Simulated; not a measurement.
# KNaICl: rattled cells

The task, for KNaICl: compute energies and forces of randomly disturbed cells.

Computed with an electronic-structure code (DFT PBEsol, scalar-relativistic, plane waves, PAW, unless a step's input says otherwise).

1 further run of the same task is left out (set aside as unsound or not needed).

### Step 1. The structure to begin with

Symmetry: P4/mmm, No. 123, tetragonal system. The conventional cell has a = 4.426 Å, b = 4.426 Å, c = 6.684 Å, α = 90.00°, β = 90.00°, γ = 90.00°. Around K (site symmetry 4/mmm) lie 4 Cl at 3.13 Å and 2 I at 3.34 Å. Na (site symmetry 4/mmm) has 4 I at 3.13 Å and 2 Cl at 3.34 Å as nearest neighbours. I (site symmetry 4/mmm) has 4 Na at 3.13 Å and 2 K at 3.34 Å as nearest neighbours. Cl (site symmetry 4/mmm) is surrounded by 4 K at 3.13 Å and 2 Na at 3.34 Å.

As a file:

```
CELL_PARAMETERS angstrom
4.42597 0.00000 0.00000
0.00000 4.42597 0.00000
0.00000 0.00000 6.68441
ATOMIC_POSITIONS crystal
K 0.50000 0.50000 0.50000
Na 0.00000 0.00000 0.00000
I 0.50000 0.50000 0.00000
Cl 0.00000 0.00000 0.50000
```

It goes back to an entry of the Materials Project, which need not be the stable form.

This cell was relaxed beforehand with the same method: volume 32.74 Å³/atom, gap on the mesh 4.03 eV.

### Step 2. Next: rattled cells

All atoms are moved at random with no net shift, in some cells together with a random strain.

### Step 3. At rms move = 0.042 Å

Contents of input.yaml:

```yaml
crystal:
  lattice:
    - [4.4299597761, -0.0528744805, 0.0147438844]
    - [-0.0528744805, 4.3877437075, -0.0488278093]
    - [0.0222672441, -0.0737431682, 6.6754412587]
  atoms:
    - { symbol: K, position: [0.4967783772, 0.4986647227, 0.4953187406] }
    - { symbol: Na, position: [-0.0058842264, -0.0092853908, 0.0031637688] }
    - { symbol: I, position: [0.5013860985, 0.5055351808, -0.0019556287] }
    - { symbol: Cl, position: [0.0077197507, 0.0050854873, 0.5034731193] }
basis:
  ecutwfc: 420
kpoints:
  mp_grid: { grid: [6, 6, 4] }
hamiltonian:
  xc: pbesol
scf:
  occupations: { method: gaussian, width: 0.05 }
output:
  forces: true
  stress: true
  eigenvalues: true
```

Run with:

```bash
$ dft run input.yaml --threads 1 --pin off --max-ram 2560MiB --backend cpu --events-out ev --progress --plain --runs-dir out
```

Log, cut to the lines that bear on the results:

```text
Warning: RAYON_NUM_THREADS=1 ignored (pool sized by the plan → 1); use --threads N
[...]
Pseudopotentials: kind: paw
Pseudopotential: K, paw, valence charge 9, recommended cutoff 420 eV (normal), K.paw
Pseudopotential: Na, paw, valence charge 9, recommended cutoff 420 eV (normal), Na.paw
Pseudopotential: I, paw, valence charge 17, recommended cutoff 420 eV (normal), I.paw
Pseudopotential: Cl, paw, valence charge 7, recommended cutoff 420 eV (normal), Cl.paw
Functional definition: PBEsol
[...]
Crystal: 4 atoms, lattice volume = 129.718 Å³
Basis set: ecut = 420 eV, 2565 PW (Γ), exchange–correlation on 60×60×90 points (8 copies of the dense FFT grid, shifted against one another)
Bands: 26, of which v1, the nominal top of the filled ones, is band 21 counted from 1 (20 counted from 0)
Symmetry: 1 space group operations
Space group: P1 (ITA 1), of the structure as read, at distance tolerance 5.1e-5 Å
k-points: 76 of 144 (time reversal used)
[...]
SCF iter   1: F=—  HF=-11491.240671 eV  |F-HF|=—  |Δ(HF+E_count)|=         —  Δρ=2.69e-3  dr2=1.02e-2  ethr=1.77e-3  ⟨swp⟩=8.7  Hψ=10283  notcnv=0
[...]
SCF iter   7: F=-11491.235586 eV  HF=-11491.235586 eV  |F-HF|=4.00e-10  |Δ(HF+E_count)|=   1.57e-7  Δρ=2.03e-6  dr2=5.48e-9  ethr=2.38e-10  ⟨swp⟩=7.2  Hψ=8649  notcnv=0
[...]
SCF converged after 7 iterations
Free energy (F): -11491.235586 eV
[...]
E sigma→0 (E₀):  -11491.235586 eV
Fermi energy:    4.023013 eV
[...]
--- Forces (eV/Å), atoms counted from 1 ---
  atom   1  K      0.06727310     0.04355206     0.06755813
  atom   2  Na     0.07732763     0.11641777    -0.01604126
  atom   3  I     -0.06187898    -0.10334199    -0.01993550
  atom   4  Cl    -0.08271760    -0.05661748    -0.03150536
[...]
--- Stress (GPa, compression-positive) ---
        0.230310       0.466095      -0.035340
        0.466095       0.365205       0.099974
       -0.035340       0.099974       0.066904
  P = ⅓ Tr σ = 0.2208 GPa (2.208 kbar)
--- Band table (eV; the first three rows and the last of 76) ---
  k-point 0: bands = ["-47.9299", "-40.8229", "-40.8179", "-40.7996", "-40.7978", "-40.7965", "-25.4623", "-20.0135", "-20.0119", "-20.0036", "-10.3672", "-9.1445", "-9.0140", "-9.0081", "-8.7514", "0.6644", "1.4732", "1.5105", "1.9146", "1.9210", "1.9961", "6.0350", "7.9192", "8.2945", "9.6854"]
[...]
```

Wall time 22 s (1 thread of Arm Neoverse V1, shared host); peak memory 0.46 GiB.

### Step 4. Variant: ecutwfc 40.4 Ry

input.yaml: that of step 3 with these lines changed.

```diff
@@ -11,3 +11,3 @@
 basis:
-  ecutwfc: 420
+  ecutwfc: "40.4 Ry"
 kpoints:
@@ -20,3 +20,3 @@
   forces: true
+  eigenvalues: true
   stress: true
-  eigenvalues: true
```

Run with:

```bash
$ dft run input.yaml --threads 1 --pin off --max-ram 2560MiB --backend cpu --events-out ev --progress --plain --runs-dir out
```

Log, cut to the lines that bear on the results:

```text
Warning: RAYON_NUM_THREADS=1 ignored (pool sized by the plan → 1); use --threads N
[...]
[... 6 set-up lines as earlier in the session ...]
[...]
Crystal: 4 atoms, lattice volume = 129.718 Å³
Basis set: ecut = 549.6700021689576 eV, 3809 PW (Γ), exchange–correlation on 72×72×108 points (8 copies of the dense FFT grid, shifted against one another)
Bands: 26, of which v1, the nominal top of the filled ones, is band 21 counted from 1 (20 counted from 0)
[... 2 set-up lines as earlier in the session ...]
k-points: 76 of 144 (time reversal used)
[...]
SCF iter   1: F=—  HF=-11491.242411 eV  |F-HF|=—  |Δ(HF+E_count)|=         —  Δρ=2.72e-3  dr2=1.01e-2  ethr=1.77e-3  ⟨swp⟩=8.7  Hψ=10270  notcnv=0
[...]
SCF iter   6: F=-11491.237249 eV  HF=-11491.237249 eV  |F-HF|=7.21e-8  |Δ(HF+E_count)|=   2.63e-6  Δρ=6.17e-6  dr2=7.61e-8  ethr=2.38e-10  ⟨swp⟩=6.1  Hψ=10147  notcnv=0
[...]
SCF converged after 6 iterations
Free energy (F): -11491.237249 eV
[...]
E sigma→0 (E₀):  -11491.237249 eV
Fermi energy:    4.023288 eV
[...]
--- Forces (eV/Å), atoms counted from 1 ---
  atom   1  K      0.06728030     0.04355849     0.06742338
  atom   2  Na     0.07731074     0.11638889    -0.01597143
  atom   3  I     -0.06187706    -0.10335363    -0.02015742
  atom   4  Cl    -0.08272269    -0.05661258    -0.03144507
[...]
--- Stress (GPa, compression-positive) ---
        0.230504       0.466115      -0.035344
        0.466115       0.365328       0.099992
       -0.035344       0.099992       0.067583
  P = ⅓ Tr σ = 0.2211 GPa (2.211 kbar)
--- Band table (eV; the first three rows and the last of 76) ---
[... band rows left out ...]
[...]
```

Run time: 27 s. Hardware: 1 thread of Arm Neoverse V1, shared host; peak memory 0.57 GiB.

| run | ending | energy change | pressure (GPa) | gap (eV) | force (eV/Å) | cycles | time |
| --- | --- | --- | --- | --- | --- | --- | --- |
| step 3 | converged | 0 | 0.2 | 4.02 | 0.14 | 7 | 22 s |
| variant | converged | -0.4 meV/atom | 0.2 | 4.02 | 0.14 | 6 | 27 s |

Changing the cutoff hardly moves the energy: -0.4 meV/atom.

### Step 5. Point rms move = 0.249 Å

Contents of input.yaml:

```yaml
crystal:
  lattice:
    - [4.4037287764, 0.0204729778, 0.0184881482]
    - [0.0204729778, 4.5055244388, -0.121770522]
    - [0.0279220929, -0.1839063481, 7.0793146648]
  atoms:
    - { symbol: K, position: [0.5394506659, 0.5401087786, 0.4870134184] }
    - { symbol: Na, position: [0.0091703562, -0.0091463237, -0.005496408] }
    - { symbol: I, position: [0.5135244154, 0.475181149, 0.0381311783] }
    - { symbol: Cl, position: [-0.0621454375, -0.0061436039, 0.4803518113] }
basis:
  ecutwfc: 420
kpoints:
  mp_grid: { grid: [6, 6, 4] }
hamiltonian:
  xc: pbesol
scf:
  occupations: { method: gaussian, width: 0.05 }
output:
  forces: true
  stress: true
  eigenvalues: true
  write_density: true
  write_potential: true
  elf: true
  volumetric_format: npy
```

Run with:

```bash
$ dft run input.yaml --threads 1 --pin off --max-ram 2560MiB --backend cpu --events-out ev --progress --plain --runs-dir out
```

Log, cut to the lines that bear on the results:

```text
Warning: RAYON_NUM_THREADS=1 ignored (pool sized by the plan → 1); use --threads N
[...]
[... 6 set-up lines as earlier in the session ...]
[...]
Crystal: 4 atoms, lattice volume = 140.357 Å³
Basis set: ecut = 420 eV, 2759 PW (Γ), exchange–correlation on 60×64×96 points (8 copies of the dense FFT grid, shifted against one another)
Bands: 26, of which v1, the nominal top of the filled ones, is band 21 counted from 1 (20 counted from 0)
[... 1 set-up line as earlier in the session ...]
Space group: P1 (ITA 1), of the structure as read, at distance tolerance 5.2e-5 Å
k-points: 76 of 144 (time reversal used)
[...]
SCF iter   1: F=—  HF=-11490.927324 eV  |F-HF|=—  |Δ(HF+E_count)|=         —  Δρ=2.67e-3  dr2=1.24e-2  ethr=1.77e-3  ⟨swp⟩=8.6  Hψ=10455  notcnv=0
[...]
SCF iter   6: F=-11490.921244 eV  HF=-11490.921244 eV  |F-HF|=4.11e-8  |Δ(HF+E_count)|=   1.51e-6  Δρ=7.41e-6  dr2=7.80e-8  ethr=2.38e-10  ⟨swp⟩=13.8  Hψ=16822  notcnv=0
[...]
SCF converged after 6 iterations
Free energy (F): -11490.921244 eV
[...]
E sigma→0 (E₀):  -11490.921244 eV
Fermi energy:    3.362052 eV
[...]
--- Forces (eV/Å), atoms counted from 1 ---
  atom   1  K     -0.67056209    -0.51492035     0.42935001
  atom   2  Na     0.00451033    -0.08281980     0.11719554
  atom   3  I     -0.08407848     0.09325347    -0.62831979
  atom   4  Cl     0.75015163     0.50445860     0.08154094
[...]
--- Stress (GPa, compression-positive) ---
        0.626207       0.964048       0.010041
        0.964048       0.736761       0.352130
        0.010041       0.352130      -0.077007
  P = ⅓ Tr σ = 0.4287 GPa (4.287 kbar)
--- Band table (eV; the first three rows and the last of 76) ---
[... band rows left out ...]
[...]
```

It took 33 s on 1 thread of Arm Neoverse V1, shared host; peak memory 0.48 GiB.

Density in a lattice plane of the grid's cell (edges 4.40 and 7.08 Å, at 0.991 of the third edge), which holds Na and Cl.

Ten even steps from ' ' (0.01 e/Å³) to '@' (19.85 e/Å³):
```
++--                      ::
                            
                            
                            
                            
                            
                            
                            
                            
                            
                            
                            
                            
                            
                            
                            
                            
                            
==::                      ..
@@**..                    ++
```
Columns run along the first of these edges and rows up along the second, over one cell in 14 and 20 even steps from the bottom left corner. Atoms in the plane (fractional): Na at (0.01, 0.99), Cl at (0.94, 0.48).

ELF in the same plane.

Ten even steps from ' ' (0.00) to '@' (0.87):
```
++****..                ++**
****--                  ::++
..                          
                            
..                      ....
**++--..            ::==++**
%%%%**==..        --**##%%%%
@@@@%%**--      ::++%%@@@@@@
@@@@@@%%==      --##@@@@@@%%
**@@@@%%++..    --%%@@@@##--
##@@@@%%++..    --##@@@@%%++
@@@@@@%%==      ::**@@@@@@@@
@@@@%%**::      ..==##@@@@@@
%%##++::          ..==**##%%
==--..                ..--==
                            
                            
++==..                  ..==
****++                  ==**
::==**::                **++
```
Columns run along the first of these edges and rows up along the second, over one cell in 14 and 20 even steps from the bottom left corner. Atoms in the plane (fractional): Na at (0.01, 0.99), Cl at (0.94, 0.48).

Both are smooth fields of the valence electrons: close to the nuclei they are not physical.

Outside the cores ELF peaks at 0.88 in the shell around Cl, 0.8 Å from Cl; 0.80 beside I, off the lines to its neighbours, 1.4 Å from I; 0.80 on the I–Na line, 1.4 Å from I.

### Step 6. Changing settings: mp_grid.grid [3, 3, 2], occupations.method methfessel_paxton, occupations.width 0.2

input.yaml: that of step 5 with these lines changed.

```diff
@@ -13,3 +13,3 @@
 kpoints:
-  mp_grid: { grid: [6, 6, 4] }
+  mp_grid: { grid: [3, 3, 2] }
 hamiltonian:
@@ -17,10 +17,6 @@
 scf:
-  occupations: { method: gaussian, width: 0.05 }
+  occupations: { method: methfessel_paxton, width: 0.2 }
 output:
   forces: true
+  eigenvalues: true
   stress: true
-  eigenvalues: true
-  write_density: true
-  write_potential: true
-  elf: true
-  volumetric_format: npy
```

Run with:

```bash
$ dft run input.yaml --threads 1 --pin off --max-ram 2560MiB --backend cpu --events-out ev --progress --plain --runs-dir out
```

Log, cut to the lines that bear on the results:

```text
Warning: RAYON_NUM_THREADS=1 ignored (pool sized by the plan → 1); use --threads N
[...]
[... 6 set-up lines as earlier in the session ...]
[...]
Crystal: 4 atoms, lattice volume = 140.357 Å³
Basis set: ecut = 420 eV, 2759 PW (Γ), exchange–correlation on 60×64×96 points (8 copies of the dense FFT grid, shifted against one another)
Bands: 26, of which v1, the nominal top of the filled ones, is band 21 counted from 1 (20 counted from 0)
[... 2 set-up lines as earlier in the session ...]
[...]
Free energy (F): -11490.895080 eV
[...]
E sigma→0 (E₀):  -11490.895080 eV
Fermi energy:    3.369661 eV
Step filling:    the computed levels leave a gap of 3.7638 eV = 18.8 smearing widths at the electron count; against every level under it full and every level over it empty, smearing changes F+E_penalty+E_count by +3.54e-38 meV and its σ→0 estimate by -1.54e-36 meV
[...]
--- Forces (eV/Å), atoms counted from 1 ---
  atom   1  K     -0.66901276    -0.51248618     0.42744659
  atom   2  Na     0.00417835    -0.08108019     0.11840207
  atom   3  I     -0.08508944     0.09041141    -0.62604340
  atom   4  Cl     0.74994387     0.50312148     0.07997978
[...]
--- Stress (GPa, compression-positive) ---
        0.774910       0.965698       0.010203
        0.965698       0.850247       0.348429
        0.010203       0.348429      -0.064995
  P = ⅓ Tr σ = 0.5201 GPa (5.201 kbar)
--- Band table (eV; the first three rows and the last of 10) ---
[... band rows left out ...]
[...]
```

Run time: 3.6 s. Hardware: 1 thread of Arm Neoverse V1, shared host; peak memory 0.33 GiB.

| run | ending | energy change | pressure (GPa) | gap (eV) | force (eV/Å) | cycles | time |
| --- | --- | --- | --- | --- | --- | --- | --- |
| step 5 | converged | 0 | 0.4 | 3.76 | 0.95 | 6 | 33 s |
| variant | converged | +6.5 meV/atom (σ→0) | 0.5 | 3.76 | 0.94 | 6 | 3.6 s |

Changing the k-point mesh and smearing moves the energy by +6.5 meV/atom (σ→0 values). These settings are too coarse to quote as the system's properties.

### Step 7. rms move = 0.289 Å

Contents of input.yaml:

```yaml
crystal:
  lattice:
    - [4.5949765269, 0.1033219206, -0.1348017598]
    - [0.1033219206, 4.7171520004, -0.1201028736]
    - [-0.2035870338, -0.181387749, 6.1879636632]
  atoms:
    - { symbol: K, position: [0.5409301436, 0.4803796243, 0.4733562622] }
    - { symbol: Na, position: [-0.0206885788, 0.0307029607, -0.03303038] }
    - { symbol: I, position: [0.5160175114, 0.4562980577, 0.0154326741] }
    - { symbol: Cl, position: [-0.0362590763, 0.0326193573, 0.5442414437] }
basis:
  ecutwfc: 420
kpoints:
  mp_grid: { grid: [6, 6, 4] }
hamiltonian:
  xc: pbesol
scf:
  occupations: { method: gaussian, width: 0.05 }
output:
  forces: true
  stress: true
  eigenvalues: true
```

Run with:

```bash
$ dft run input.yaml --threads 1 --pin off --max-ram 2560MiB --backend cpu --events-out ev --progress --plain --runs-dir out
```

Log, cut to the lines that bear on the results:

```text
Warning: RAYON_NUM_THREADS=1 ignored (pool sized by the plan → 1); use --threads N
[...]
[... 6 set-up lines as earlier in the session ...]
[...]
Crystal: 4 atoms, lattice volume = 133.835 Å³
Basis set: ecut = 420 eV, 2613 PW (Γ), exchange–correlation on 64×64×90 points (8 copies of the dense FFT grid, shifted against one another)
Bands: 26, of which v1, the nominal top of the filled ones, is band 21 counted from 1 (20 counted from 0)
[... 2 set-up lines as earlier in the session ...]
k-points: 76 of 144 (time reversal used)
[...]
SCF iter   1: F=—  HF=-11490.678822 eV  |F-HF|=—  |Δ(HF+E_count)|=         —  Δρ=2.49e-3  dr2=9.08e-3  ethr=1.77e-3  ⟨swp⟩=8.3  Hψ=10722  notcnv=0
[...]
SCF iter   6: F=-11490.674679 eV  HF=-11490.674679 eV  |F-HF|=5.14e-8  |Δ(HF+E_count)|=   1.28e-6  Δρ=5.73e-6  dr2=4.21e-8  ethr=2.38e-10  ⟨swp⟩=8.0  Hψ=9384  notcnv=0
[...]
SCF converged after 6 iterations
Free energy (F): -11490.674679 eV
[...]
E sigma→0 (E₀):  -11490.674679 eV
Fermi energy:    3.764956 eV
[...]
--- Forces (eV/Å), atoms counted from 1 ---
  atom   1  K     -0.30516687     0.37186501     1.72711540
  atom   2  Na     0.29811428    -0.34079610     0.08815622
  atom   3  I     -0.34934652     0.38481717    -1.53437865
  atom   4  Cl     0.35639585    -0.41592162    -0.28103066
[...]
--- Stress (GPa, compression-positive) ---
        0.184900      -1.494005       0.297278
       -1.494005      -0.198863       0.416919
        0.297278       0.416919       6.627719
  P = ⅓ Tr σ = 2.2046 GPa (22.046 kbar)
--- Band table (eV; the first three rows and the last of 76) ---
[... band rows left out ...]
[...]
```

Run time: 22 s. Hardware: 1 thread of Arm Neoverse V1, shared host; peak memory 0.47 GiB.

### Step 8. Changing settings: ecutwfc 40.4 Ry, mp_grid.grid [5, 5, 3]

input.yaml: that of step 7 with these lines changed.

```diff
@@ -11,5 +11,5 @@
 basis:
-  ecutwfc: 420
+  ecutwfc: "40.4 Ry"
 kpoints:
-  mp_grid: { grid: [6, 6, 4] }
+  mp_grid: { grid: [5, 5, 3] }
 hamiltonian:
@@ -20,3 +20,3 @@
   forces: true
+  eigenvalues: true
   stress: true
-  eigenvalues: true
```

Run with:

```bash
$ dft run input.yaml --threads 1 --pin off --max-ram 2560MiB --backend cpu --events-out ev --progress --plain --runs-dir out
```

Log, cut to the lines that bear on the results:

```text
Warning: RAYON_NUM_THREADS=1 ignored (pool sized by the plan → 1); use --threads N
[...]
[... 6 set-up lines as earlier in the session ...]
[...]
Crystal: 4 atoms, lattice volume = 133.835 Å³
Basis set: ecut = 549.6700021689576 eV, 3909 PW (Γ), exchange–correlation on 72×80×96 points (8 copies of the dense FFT grid, shifted against one another)
Bands: 26, of which v1, the nominal top of the filled ones, is band 21 counted from 1 (20 counted from 0)
[... 2 set-up lines as earlier in the session ...]
k-points: 38 of 75 (time reversal used)
[...]
SCF iter   1: F=—  HF=-11490.679751 eV  |F-HF|=—  |Δ(HF+E_count)|=         —  Δρ=2.53e-3  dr2=9.18e-3  ethr=1.77e-3  ⟨swp⟩=8.1  Hψ=5343  notcnv=0
[...]
SCF iter   6: F=-11490.675588 eV  HF=-11490.675588 eV  |F-HF|=5.35e-8  |Δ(HF+E_count)|=   1.26e-6  Δρ=5.63e-6  dr2=4.00e-8  ethr=2.38e-10  ⟨swp⟩=8.0  Hψ=4708  notcnv=0
[...]
SCF converged after 6 iterations
Free energy (F): -11490.675588 eV
[...]
E sigma→0 (E₀):  -11490.675588 eV
Fermi energy:    3.765323 eV
[...]
--- Forces (eV/Å), atoms counted from 1 ---
  atom   1  K     -0.30460082     0.37233558     1.72699210
  atom   2  Na     0.29805742    -0.34056625     0.08812707
  atom   3  I     -0.34989081     0.38420969    -1.53436891
  atom   4  Cl     0.35643345    -0.41601344    -0.28088550
[...]
--- Stress (GPa, compression-positive) ---
        0.187070      -1.493808       0.297155
       -1.493808      -0.197491       0.416477
        0.297155       0.416477       6.637411
  P = ⅓ Tr σ = 2.2090 GPa (22.090 kbar)
--- Band table (eV; the first three rows and the last of 38) ---
[... band rows left out ...]
[...]
```

Run time: 14 s. Hardware: 1 thread of Arm Neoverse V1, shared host; peak memory 0.45 GiB.

| run | ending | energy change | pressure (GPa) | gap (eV) | force (eV/Å) | cycles | time |
| --- | --- | --- | --- | --- | --- | --- | --- |
| step 7 | converged | 0 | 2.2 | 3.77 | 1.79 | 6 | 22 s |
| variant | converged | -0.2 meV/atom | 2.2 | 3.77 | 1.79 | 6 | 14 s |

Changing the cutoff and k-point mesh hardly moves the energy: -0.2 meV/atom. Cost: 14 s against 22 s.

(Part 1 of 2 ends here.)
